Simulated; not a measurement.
# BeNiI4: a trial structure relaxed

Aim: relax a trial structure of BeNiI4 and see where it ends.

Computed with an electronic-structure code (DFT PBE, scalar-relativistic, plane waves, PAW, unless a step's input says otherwise).

1 further run of the same task is left out (it didn't finish).

**1. The structure to begin with**

It takes space group P6/mmm (No. 191, hexagonal). The conventional cell has a = 4.432 Å, b = 4.432 Å, c = 9.841 Å, α = 90.00°, β = 90.00°, γ = 120.00°. Around Be (site symmetry 6/mmm) lie 12 I at 3.66 Å. Ni (site symmetry 6/mmm) is surrounded by 12 I at 3.44 Å. I (site symmetry 3m) has 3 I at 2.56 Å and 3 Ni at 3.44 Å and 3 Be at 3.66 Å as nearest neighbours.

As a file:

```
Be Ni I
1.0
     4.43188    0.00000    0.00000
    -2.21594    3.83812    0.00000
     0.00000    0.00000    9.84066
Be Ni I
1 1 4
Direct
  0.00000 0.00000 0.50000
  0.00000 0.00000 0.00000
  0.66667 0.33333 0.23369
  0.33333 0.66667 0.76631
  0.33333 0.66667 0.23369
  0.66667 0.33333 0.76631
```

Recipe of the guess: species swapped into a database cell of MgAlB4 (P6/mmm, No. 191), with Be on the Mg sites, Ni on the Al sites and I on the B sites. The dimensions are guesses.

**2. Probe: one point on a coarse mesh**

input.yaml reads:

```yaml
crystal:
  lattice:
    - [4.43188047, 0.0, 0.0]
    - [-2.21594023, 3.83812107, 0.0]
    - [0.0, 0.0, 9.84065852]
  atoms:
    - { symbol: Be, position: [0.0, 0.0, 0.5] }
    - { symbol: Ni, position: [0.0, 0.0, 0.0], spin: 2.0 }
    - { symbol: I, position: [0.66666667, 0.33333333, 0.23369201] }
    - { symbol: I, position: [0.33333333, 0.66666667, 0.76630799] }
    - { symbol: I, position: [0.33333333, 0.66666667, 0.23369201] }
    - { symbol: I, position: [0.66666667, 0.33333333, 0.76630799] }
basis:
  ecutwfc: 420
kpoints:
  mp_grid: { grid: [6, 6, 2] }
hamiltonian:
  xc: pbe
scf:
  occupations: { method: gaussian, width: 0.1 }
  lower_state_search: "off"
output:
  forces: true
  stress: true
  eigenvalues: true
  populations: true
magnetization:
  spin_polarized: true
```

Launch:

```sh
> dft run input.yaml --threads 1 --pin off --max-ram 2560MiB --backend cpu --events-out ev --progress --plain --runs-dir out
```

The program printed (excerpt; [...] marks lines left out):

```text
Warning: RAYON_NUM_THREADS=1 ignored (pool sized by the plan → 1); use --threads N
[...]
Pseudopotentials: kind: paw
Pseudopotential: Be, paw, valence charge 2, recommended cutoff 420 eV (normal), Be.paw
Pseudopotential: Ni, paw, valence charge 18, recommended cutoff 420 eV (normal), Ni.paw
Pseudopotential: I, paw, valence charge 17, recommended cutoff 420 eV (normal), I.paw
Functional definition: PBE
[...]
Crystal: 6 atoms, lattice volume = 167.391 Å³
Basis set: ecut = 420 eV, 3291 PW (Γ), exchange–correlation on 60×60×144 points (8 copies of the dense FFT grid, shifted against one another)
Bands: 54, of which v1, the nominal top of the filled ones, is band 44 counted from 1 (43 counted from 0)
Symmetry: 24 space group operations
[...]
  atom   3  I     -0.00000000     0.00000000    -0.41091457
  atom   4  I      0.00000000    -0.00000000     0.41091457
  atom   5  I      0.00000000    -0.00000000    -0.41091457
  atom   6  I     -0.00000000     0.00000000     0.41091457
[...]
--- Stress (GPa, compression-positive) ---
       42.376085       0.000000       0.000000
        0.000000      42.376085       0.000000
        0.000000       0.000000      -4.499194
  P = ⅓ Tr σ = 26.7510 GPa (267.510 kbar)
--- Band table (eV; the first three rows and the last of 28) ---
[...]
--- Löwdin populations: 6 sites ---
  site symbol       q [e]    m [muB]
     0     Be      1.8660     0.0199
     1     Ni     17.8744     0.6147
     2      I     16.7934     0.0066
     3      I     16.7934     0.0066
     4      I     16.7934     0.0066
     5      I     16.7934     0.0066
  spilling = 0.012340 (of n_electrons = 88.000000)
```

Run time: 36 s. Hardware: 1 thread of Arm Neoverse V1, shared host; peak memory 0.54 GiB.

By site:

```
atom  moment in the atom's sphere (μB)  Löwdin electrons
 Be1                              0.01              1.87
 Ni2                              0.64             17.87
  I3                              0.00             16.79
  I4                              0.00             16.79
  I5                              0.00             16.79
  I6                              0.00             16.79
```

The Löwdin counts miss 1.09 of the 88 electrons, which the atomic orbitals do not span, so they are no charges.

Read-out: pressure 26.8 GPa, largest force 0.41 eV/Å, gap on this mesh none (metal). A guess like this is first relaxed loosely on the coarse mesh.

**3. Coarse relaxation**

Edit input.yaml of step 2 so:

```diff
@@ -28 +28,6 @@
   spin_polarized: true
+relax:
+  adjacent_minimum: "off"
+  f_tol: 0.04
+  max_steps: 70
+  cell: { stress_tol: 0.4 }
```

Launch:

```sh
> dft run input.yaml --threads 1 --pin off --max-ram 2560MiB --backend cpu --events-out ev --progress --plain --runs-dir out
```

The program printed:

```text
Warning: RAYON_NUM_THREADS=1 ignored (pool sized by the plan → 1); use --threads N
Engine: dft, aarch64-unknown-linux-gnu
Pseudopotentials: kind: paw
Pseudopotential: Be, paw, valence charge 2, recommended cutoff 420 eV (normal), Be.paw
Pseudopotential: Ni, paw, valence charge 18, recommended cutoff 420 eV (normal), Ni.paw
Pseudopotential: I, paw, valence charge 17, recommended cutoff 420 eV (normal), I.paw
Functional definition: PBE
  parameter kappa = 0.804
  parameter beta = 0.06672455060314922
  exchange = pbe_x(kappa = kappa, mu = beta*pi^2/3)
  correlation = pbe_c(beta = beta)
Crystal: 6 atoms, lattice volume = 167.391 Å³
Basis set: ecut = 420 eV, 3291 PW (Γ), exchange–correlation on 60×60×144 points (8 copies of the dense FFT grid, shifted against one another)
Bands: 54, of which v1, the nominal top of the filled ones, is band 44 counted from 1 (43 counted from 0)
Symmetry: 24 space group operations
Space group: P6/mmm (ITA 191), of the structure as read, at distance tolerance 5.5e-5 Å
Magnetic group: BNS 191.233 (UNI 1463), of the structure as read, at distance tolerance 5.5e-5 Å
k-points: 14 of 72
Non-local potential: Be, projectors of the file, l = 0: 2, l = 1: 2, l = 2: 1
Non-local potential: Ni, projectors of the file, l = 0: 3, l = 1: 2, l = 2: 3, l = 3: 1
Non-local potential: I, projectors of the file, l = 0: 2, l = 1: 2, l = 2: 2, l = 3: 2
PAW form: soft (Blöchl's): semilocal exchange-correlation on the pseudo side does not see the compensation charge
PAW one-centre angular grid: Be, 110 points (default); XC on 64 Gauss nodes
PAW one-centre angular grid: Ni, 590 points (default); XC on 64 Gauss nodes
PAW one-centre angular grid: I, 590 points (default); XC on 64 Gauss nodes
Starting moments: Σ|m| = 2 μB on 1 of 6 sites
Initial wavefunctions: pseudopotential atomic-orbital guess
Functional: x = pbe(κ = 0.804, μ = 0.2195149727645171), c = pbe(β = 0.06672455060314922)
SCF iter   1: F=—  HF=-35980.709959 eV  |F-HF|=—  |Δ(HF+E_count)|=         —  Δρ=1.57e-1 (↑2.40e-2 ↓1.57e-1)  dr2=6.88e1  dr2_m=7.43e0  M=0.085 μB ∫|m|=0.115 μB  β_m=0.30  ethr=3.10e-3  ⟨swp⟩=10.1  Hψ=7168  notcnv=0  defer=3
preconditioner: auto → Kerker (q_TF=auto, 2.451 Å⁻¹)  [metal: Δε(μ)=0.021 eV  Ē_g=9.686 eV  σ=0.100 eV  W_gap=0.12  n_scr=36 (ndim 8)  ℏωp=18.2 eV  f_vac=0.049  D(μ)=2.29/eV (n_scr^D=4)]
spin=Collinear: Kerker preconditioning applied to the charge; magnetization (m = ρ↑ − ρ↓) channel mixes plain (no charge-response kernel on spin).
SCF iter   2: F=—  HF=-35970.774088 eV  |F-HF|=—  |Δ(HF+E_count)|=    9.94e0  Δρ=8.30e-2 (↑4.70e-2 ↓8.30e-2)  dr2=1.84e1  dr2_m=5.90e0  M=0.377 μB ∫|m|=0.411 μB  β_m=0.30  ethr=3.10e-3  ⟨swp⟩=3.7  Hψ=3731  notcnv=0  defer=59
Mixer restart at iter 2: flushing history
spin-set hold released at iteration 2 (the charge has settled, or the pull on large starting moments outlasts its swing): the magnetisation degrees of freedom join the quasi-Newton model from the next iteration; the mixer history was flushed
SCF iter   3: F=—  HF=-35969.312964 eV  |F-HF|=—  |Δ(HF+E_count)|=    1.46e0  Δρ=4.17e-2 (↑4.17e-2 ↓2.21e-2)  dr2=3.77e0  dr2_m=1.14e0  M=0.761 μB ∫|m|=0.867 μB  β_m=0.39  ethr=3.10e-3  ⟨swp⟩=2.9  Hψ=2087  notcnv=0  defer=67
SCF iter   4: F=—  HF=-35969.367832 eV  |F-HF|=—  |Δ(HF+E_count)|=   5.49e-2  Δρ=7.46e-2 (↑6.52e-3 ↓7.46e-2)  dr2=1.37e1  dr2_m=1.98e0  M=0.066 μB ∫|m|=0.191 μB  β_m=0.22  ethr=3.10e-3  ⟨swp⟩=2.2  Hψ=3210  notcnv=0  defer=71  recentre
SCF iter   5: F=—  HF=-35968.422177 eV  |F-HF|=—  |Δ(HF+E_count)|=   9.46e-1  Δρ=1.85e-2 (↑1.85e-2 ↓1.55e-2)  dr2=1.05e0  dr2_m=1.04e-2  M=0.860 μB ∫|m|=0.975 μB  β_m=0.66  ethr=3.10e-3  ⟨swp⟩=2.6  Hψ=3042  notcnv=0  defer=76
SCF iter   6: F=—  HF=-35968.441747 eV  |F-HF|=—  |Δ(HF+E_count)|=   1.96e-2  Δρ=3.29e-2 (↑4.82e-3 ↓3.29e-2)  dr2=2.52e0  dr2_m=3.13e-1  M=0.385 μB ∫|m|=0.489 μB  β_m=0.54  ethr=1.20e-3  ⟨swp⟩=2.2  Hψ=3175  notcnv=0  defer=80  recentre
SCF iter   7: F=—  HF=-35968.337747 eV  |F-HF|=—  |Δ(HF+E_count)|=   1.04e-1  Δρ=5.70e-3 (↑5.70e-3 ↓5.33e-3)  dr2=1.67e-1  dr2_m=3.66e-2  M=0.619 μB ∫|m|=0.746 μB  β_m=0.64  ethr=1.20e-3  ⟨swp⟩=2.0  Hψ=1792  notcnv=0  defer=80
SCF iter   8: F=—  HF=-35968.325835 eV  |F-HF|=—  |Δ(HF+E_count)|=   1.19e-2  Δρ=1.60e-3 (↑1.60e-3 ↓1.49e-3)  dr2=2.69e-2  dr2_m=2.44e-3  M=0.616 μB ∫|m|=0.749 μB  β_m=0.67  ethr=1.90e-4  ⟨swp⟩=2.0  Hψ=2066  notcnv=0  defer=81
SCF iter   9: F=—  HF=-35968.324363 eV  |F-HF|=—  |Δ(HF+E_count)|=   1.47e-3  Δρ=8.91e-4 (↑3.09e-4 ↓8.91e-4)  dr2=7.00e-3  dr2_m=1.71e-4  M=0.607 μB ∫|m|=0.743 μB  β_m=0.68  ethr=3.06e-5  ⟨swp⟩=2.0  Hψ=1668  notcnv=0  defer=81
SCF iter  10: F=—  HF=-35968.324193 eV  |F-HF|=—  |Δ(HF+E_count)|=   1.70e-4  Δρ=2.82e-4 (↑1.30e-4 ↓2.82e-4)  dr2=7.65e-4  dr2_m=1.49e-5  M=0.615 μB ∫|m|=0.751 μB  β_m=0.64  ethr=7.96e-6  ⟨swp⟩=1.1  Hψ=1433  notcnv=0  defer=81
SCF iter  11: F=—  HF=-35968.324191 eV  |F-HF|=—  |Δ(HF+E_count)|=   1.46e-6  Δρ=3.60e-4 (↑1.19e-4 ↓3.60e-4)  dr2=3.62e-4  dr2_m=2.70e-5  M=0.614 μB ∫|m|=0.752 μB  β_m=0.82  ethr=8.70e-7  ⟨swp⟩=2.0  Hψ=1786  notcnv=0  defer=81
SCF iter  12: F=—  HF=-35968.324198 eV  |F-HF|=—  |Δ(HF+E_count)|=   6.62e-6  Δρ=3.39e-4 (↑1.04e-4 ↓3.39e-4)  dr2=2.33e-4  dr2_m=2.25e-5  M=0.618 μB ∫|m|=0.758 μB  β_m=0.91  ethr=4.12e-7  ⟨swp⟩=2.0  Hψ=1601  notcnv=0  defer=81
SCF iter  13: F=—  HF=-35968.324193 eV  |F-HF|=—  |Δ(HF+E_count)|=   5.51e-6  Δρ=1.96e-4 (↑5.15e-5 ↓1.96e-4)  dr2=7.60e-5  dr2_m=8.76e-6  M=0.617 μB ∫|m|=0.757 μB  β_m=0.82  ethr=2.65e-7  ⟨swp⟩=1.0  Hψ=1431  notcnv=0  defer=81
SCF iter  14: F=—  HF=-35968.324182 eV  |F-HF|=—  |Δ(HF+E_count)|=   1.09e-5  Δρ=8.55e-5 (↑3.15e-5 ↓8.55e-5)  dr2=2.58e-5  dr2_m=1.18e-6  M=0.615 μB ∫|m|=0.755 μB  β_m=0.68  ethr=8.64e-8  ⟨swp⟩=2.0  Hψ=1579  notcnv=0  defer=81
SCF iter  15: F=—  HF=-35968.324181 eV  |F-HF|=—  |Δ(HF+E_count)|=   7.62e-7  Δρ=2.07e-5 (↑1.05e-5 ↓2.07e-5)  dr2=2.47e-6  dr2_m=4.94e-8  M=0.616 μB ∫|m|=0.755 μB  β_m=0.84  ethr=2.93e-8  ⟨swp⟩=1.0  Hψ=1432  notcnv=0  defer=81
SCF iter  16: F=—  HF=-35968.324181 eV  |F-HF|=—  |Δ(HF+E_count)|=   4.62e-8  Δρ=5.36e-6 (↑2.81e-6 ↓5.36e-6)  dr2=1.45e-7  dr2_m=7.44e-9  M=0.616 μB ∫|m|=0.756 μB  β_m=0.83  ethr=2.81e-9  ⟨swp⟩=2.0  Hψ=1581  notcnv=0  defer=81
iter 17 did not close the SCF: its close was put off for a magnetic moment that had not settled (scf_convergence_deferred on its scf_iter line)
SCF iter  17: F=-35968.324181 eV  HF=-35968.324181 eV  |F-HF|=8.86e-8  |Δ(HF+E_count)|=   1.83e-8  Δρ=5.73e-6 (↑2.00e-6 ↓5.73e-6)  dr2=9.99e-8  dr2_m=5.65e-9  M=0.616 μB ∫|m|=0.756 μB  β_m=0.87  ethr=1.14e-10  ⟨swp⟩=15.1  Hψ=7134  notcnv=0
SCF iter  18: F=-35968.324181 eV  HF=-35968.324181 eV  |F-HF|=5.92e-9  |Δ(HF+E_count)|=   2.52e-9  Δρ=1.80e-6 (↑6.06e-7 ↓1.80e-6)  dr2=7.31e-9  dr2_m=6.37e-10  M=0.616 μB ∫|m|=0.756 μB  ethr=1.14e-10  ⟨swp⟩=2.2  Hψ=4393  notcnv=0
SCF 1 converged in 18 iterations: F = -35968.324181 eV  dr2 = 7.31e-9
relax step   1: F+E_penalty+E_count = -35968.32418093 eV  Δ(F+E_penalty+E_count) = +0.000e0 eV  max|allowed force component| = 4.109e-1 eV/Å  Δτ_max = 0.0000 Å  P = +26.751 GPa  Ω = 167.391 Å³  (18 SCF iters, dr2 threshold 1.00e-7 eV, accepted)
[... from here on, the SCF cycles and remarks between the steps are left out ...]
relax step   2: F+E_penalty+E_count = -35971.91355418 eV  Δ(F+E_penalty+E_count) = -3.589e0 eV  max|allowed force component| = 4.325e-1 eV/Å  Δτ_max = 0.0182 Å  P = +15.433 GPa  Ω = 183.193 Å³  energy of the carried Pulay correction = -2.606e-3 eV  (16 SCF iters, dr2 threshold 6.00e-7 eV, accepted)
relax step   3: F+E_penalty+E_count = -35974.22660846 eV  Δ(F+E_penalty+E_count) = -2.313e0 eV  max|allowed force component| = 4.012e-1 eV/Å  Δτ_max = 0.0519 Å  P = +8.845 GPa  Ω = 197.285 Å³  energy of the carried Pulay correction = -4.740e-3 eV  (18 SCF iters, dr2 threshold 6.00e-7 eV, accepted)
relax step   4: F+E_penalty+E_count = -35975.64232134 eV  Δ(F+E_penalty+E_count) = -1.416e0 eV  max|allowed force component| = 2.794e-1 eV/Å  Δτ_max = 0.0717 Å  P = +3.718 GPa  Ω = 209.069 Å³  energy of the carried Pulay correction = -6.404e-3 eV  (17 SCF iters, dr2 threshold 6.00e-7 eV, accepted)
relax step   5: F+E_penalty+E_count = -35976.19107822 eV  Δ(F+E_penalty+E_count) = -5.488e-1 eV  max|allowed force component| = 9.811e-2 eV/Å  Δτ_max = 0.1015 Å  P = +0.710 GPa  Ω = 212.081 Å³  energy of the carried Pulay correction = -6.813e-3 eV  (18 SCF iters, dr2 threshold 6.00e-7 eV, accepted)
relax step   6: F+E_penalty+E_count = -35976.29466415 eV  Δ(F+E_penalty+E_count) = -1.036e-1 eV  max|allowed force component| = 2.221e-1 eV/Å  Δτ_max = 0.0575 Å  P = -0.199 GPa  Ω = 206.336 Å³  energy of the carried Pulay correction = -6.027e-3 eV  (15 SCF iters, dr2 threshold 6.00e-7 eV, accepted)
relax step   7: F+E_penalty+E_count = -35976.40616343 eV  Δ(F+E_penalty+E_count) = -1.115e-1 eV  max|allowed force component| = 1.693e-1 eV/Å  Δτ_max = 0.1330 Å  P = -0.483 GPa  Ω = 196.151 Å³  energy of the carried Pulay correction = -4.575e-3 eV  (16 SCF iters, dr2 threshold 6.00e-7 eV, accepted)
relax step   8: F+E_penalty+E_count = -35976.41706507 eV  Δ(F+E_penalty+E_count) = -1.090e-2 eV  max|allowed force component| = 1.424e-1 eV/Å  Δτ_max = 0.1806 Å  P = +0.160 GPa  Ω = 184.125 Å³  energy of the carried Pulay correction = -2.752e-3 eV  (17 SCF iters, dr2 threshold 6.00e-7 eV, accepted)
relax step   9: F+E_penalty+E_count = -35976.44189118 eV  Δ(F+E_penalty+E_count) = -2.483e-2 eV  max|allowed force component| = 5.012e-3 eV/Å  Δτ_max = 0.0742 Å  P = +0.138 GPa  Ω = 189.671 Å³  energy of the carried Pulay correction = -3.608e-3 eV  (16 SCF iters, dr2 threshold 6.00e-7 eV, accepted)
relax step  10: F+E_penalty+E_count = -35976.62780187 eV  Δ(F+E_penalty+E_count) = -1.859e-1 eV  max|allowed force component| = 3.970e-3 eV/Å  Δτ_max = 0.0000 Å  P = +1.829 GPa  Ω = 189.671 Å³  stress off target by 2.76e0 GPa  SCF on the basis re-selected at this cell (its energy is not comparable with the rows above)  (12 SCF iters)
relax step  11: F+E_penalty+E_count = -35976.71224369 eV  Δ(F+E_penalty+E_count) = -8.444e-2 eV  max|allowed force component| = 2.950e-2 eV/Å  Δτ_max = 0.0158 Å  P = +0.458 GPa  Ω = 198.396 Å³  energy of the carried Pulay correction = -1.398e-3 eV  (13 SCF iters, dr2 threshold 6.00e-7 eV, accepted)
relax step  12: F+E_penalty+E_count = -35976.71770461 eV  Δ(F+E_penalty+E_count) = -5.461e-3 eV  max|allowed force component| = 2.147e-2 eV/Å  Δτ_max = 0.0019 Å  P = -0.246 GPa  Ω = 203.578 Å³  energy of the carried Pulay correction = -2.349e-3 eV  (15 SCF iters, dr2 threshold 6.00e-7 eV, accepted)
relax step  13: F+E_penalty+E_count = -35976.71930241 eV  Δ(F+E_penalty+E_count) = -1.598e-3 eV  max|allowed force component| = 2.143e-2 eV/Å  Δτ_max = 0.0000 Å  P = -0.261 GPa  Ω = 203.578 Å³  stress off target by 3.66e-1 GPa  SCF on the basis re-selected at this cell (its energy is not comparable with the rows above)  (10 SCF iters)
basis re-selected at this cell: Δ(F+E_penalty+E_count) = -1.598e-3 eV, ΔP = -0.015 GPa vs the last step (what re-selecting the basis moved, of the pressure what is left beyond the Pulay correction that the steps carried, after the strain that the cell walked since its last selection, with what the two solves' SCF thresholds leave and, on support functions, any second-order correction that the steps lacked; it is no measure of the basis error at this ecutwfc). The dense FFT grid was sized anew with the basis: this SCF ran on 40×40×54 points, the steps before it on 36×36×54, so part of this shift can come from that change (see relax.cell in the input reference). This SCF's stress stands 3.66e-1 GPa from its target on what of the cell is left free (relax.cell.stress_tol is 4.00e-1 GPa) and its largest allowed force component is 2.14e-2 eV/Å (relax.f_tol is 4.00e-2 eV/Å): within both
SCF converged after 10 iterations
Magnetization: 1.0723 μB (44.5361 up, 43.4639 down)
Absolute magnetization: 1.1070 μB (∫|ρ↑−ρ↓|, with the PAW one-centre terms)
Spin contamination: 0.0930 ħ² per cell (⟨S²⟩ above its minimum at these occupations)
Per-site moments (μB) at R_I (Å): [(0.020722931935716265, 1.5509527189005523), (0.8956413258536498, 1.520626747430844), (0.03388852108507113, 1.3099883201761415), (0.033888521085071205, 1.3099883201761415), (0.033888521085071115, 1.3099883201761415), (0.033888521085071274, 1.3099883201761415)]
Free energy (F): -35976.719302 eV
Harris-Foulkes:  -35976.719302 eV  (|F-HF|=1.24e-10)
Internal energy: -35976.670701 eV  (E = F + TS)
E sigma→0 (E₀):  -35976.695002 eV
Entropy (-TS):   -0.048601 eV (-8.100 meV/atom)
Fermi energy:    6.019692 eV
--- Per-component energies (eV) ---
  E_band       = -2027.841890
  E_kinetic    = 1046.454925
  E_local      = -13767.515359  (includes V_loc(G=0)·N_el)
  E_nonlocal   = 295.582068
  E_hartree    = 6619.661819
  E_xc         = -605.662406
  E_vxc        = -629.312859  (∫ρ·V_xc dr)
  E_paw        = -20964.526178  (= ΣΔE_a)
  E_vpaw       = -2212.378084  (= ΣTr[D̂ρ^β])
  E_aug_tail   = 0.000475  (compensation charges beyond the density's cutoff)
  E_ewald      = -8600.666045
  E_smearing   = -0.048601  (= −TS)
  E_closure    = -0.000000  (closes the sum)
  Σ components = -35976.719302   (vs F -35976.719302, Δ=0.00e0)
--- Forces (eV/Å), atoms counted from 1 ---
  atom   1  Be    -0.00000000    -0.00000000     0.00000000
  atom   2  Ni     0.00000000     0.00000000     0.00000000
  atom   3  I      0.00000000     0.00000000    -0.02142686
  atom   4  I      0.00000000    -0.00000000     0.02142686
  atom   5  I      0.00000000    -0.00000000    -0.02142686
  atom   6  I     -0.00000000     0.00000000     0.02142686
  max |Σ_I F_I| component: 9.25e-18 eV/Å
--- Stress (GPa, compression-positive) ---
       -0.365843       0.000000      -0.000000
       -0.000000      -0.365843       0.000000
       -0.000000       0.000000      -0.050866
  P = ⅓ Tr σ = -0.2609 GPa (-2.609 kbar)
--- Band table (eV; the first three rows and the last of 28) ---
  k-point 0 ↑: bands = ["-96.5159", "-57.0780", "-56.9171", "-56.9171", "-39.3615", "-39.3615", "-39.3614", "-39.3614", "-39.3491", "-39.3491", "-39.3491", "-39.3491", "-39.2118", "-39.2118", "-39.2113", "-39.2113", "-39.2063", "-39.2063", "-39.2059", "-39.2059", "-39.1685", "-39.1662", "-39.1555", "-39.1531", "-7.8748", "-7.5052", "-5.5990", "-5.2746", "1.2582", "1.6697", "1.6697", "2.1082", "2.1082", "3.9478", "4.1873", "4.3982", "4.3982", "4.4191", "4.4191", "4.7009", "5.0627", "5.0627", "5.1571", "5.5550", "5.5550", "6.0975", "7.4165", "7.8021", "9.0819", "9.0819", "11.0101", "11.1104", "11.1104", "11.6766"]
[... 3 lines left out ...]
--- Relaxed structure (11 steps of the walk, 11 accepted, 2 SCFs on fresh bases) ---
  F+E_penalty+E_count = -35976.71930241 eV   max|allowed force component| = 2.143e-2 eV/Å   (the final SCF, on the basis selected at the relaxed cell)
  cell:  # Å, volume = 203.5780 Å³
    - [5.500524431192445, -3.582823488497955e-9, -2.065017013854206e-34]
    - [-2.7502622124934057, 4.763593893341017, -1.8639420760879498e-33]
    - [-9.170431181030261e-34, -4.58521559051513e-33, 7.769481080365598]
  atoms:
    - { symbol: Be, position: [-1.8766752948374502e-33, 2.2214650485370262e-35, 0.49999999999999994] }
    - { symbol: Ni, position: [-3.2202472417508704e-33, -6.298507427079587e-35, -1.4102499115897028e-18] }
    - { symbol: I, position: [0.6666666666666666, 0.3333333333333333, 0.2409313102385221] }
    - { symbol: I, position: [0.3333333333333333, 0.6666666666666666, 0.7590686897614779] }
    - { symbol: I, position: [0.3333333333333333, 0.6666666666666666, 0.2409313102385221] }
    - { symbol: I, position: [0.6666666666666666, 0.3333333333333333, 0.7590686897614779] }
--- Löwdin populations: 6 sites ---
  site symbol       q [e]    m [muB]
     0     Be      1.5865     0.0160
     1     Ni     17.4976     0.8919
     2      I     17.1093     0.0426
     3      I     17.1093     0.0426
     4      I     17.1093     0.0426
     5      I     17.1093     0.0426
  spilling = 0.005437 (of n_electrons = 88.000000)
```

It took 7.1 min on 1 thread of Arm Neoverse V1, shared host; peak memory 0.63 GiB.

The steps of the relaxation:

| step | E - E(step 1) (eV/cell) | largest force component (eV/Å) | pressure (GPa) | volume (Å³) |
| --- | --- | --- | --- | --- |
| 1 | 0.0000 | 0.4109 | 26.75 | 167.39 |
| 2 | -3.5894 | 0.4325 | 15.43 | 183.19 |
| 3 | -5.9024 | 0.4012 | 8.85 | 197.28 |
| 4 | -7.3181 | 0.2794 | 3.72 | 209.07 |
| 5 | -7.8669 | 0.0981 | 0.71 | 212.08 |
| 6 | -7.9705 | 0.2221 | -0.20 | 206.34 |
| 7 | -8.0820 | 0.1693 | -0.48 | 196.15 |
| 8 | -8.0929 | 0.1424 | 0.16 | 184.13 |
| 9 | -8.1177 | 0.0050 | 0.14 | 189.67 |
| 10 | -8.3036 | 0.0040 | 1.83 | 189.67 |
| 11 | -8.3881 | 0.0295 | 0.46 | 198.40 |
| 12 | -8.3935 | 0.0215 | -0.25 | 203.58 |
| 13 | -8.3951 | 0.0214 | -0.26 | 203.58 |

Step 1 is the start. Steps 10, 13 each repeat the geometry before them on a plane-wave basis chosen anew, so the energy can jump there without any move.

|  | before | after | change |
| --- | --- | --- | --- |
| a (Å) | 4.432 | 5.501 | +24.1 % |
| b (Å) | 4.432 | 5.501 | +24.1 % |
| c (Å) | 9.841 | 7.769 | -21.0 % |
| volume (Å³/atom) | 27.90 | 33.93 | +21.6 % |
| shortest distance (Å) | 2.559 | 3.176 | +24.1 % |
| space group (0.01 Å) | P6/mmm | P6/mmm | same |


Forces and stress were held to the start's 24 operations: a distortion of lower symmetry was not tested.

Per atom:

```
atom  moment in the atom's sphere (μB)  Löwdin electrons
 Be1                              0.02              1.59
 Ni2                              0.90             17.50
  I3                              0.03             17.11
  I4                              0.03             17.11
  I5                              0.03             17.11
  I6                              0.03             17.11
```

The Löwdin counts miss 0.48 of the 88 electrons, which the atomic orbitals do not span, so they are no charges.

(Continued in part 2 of 2.)
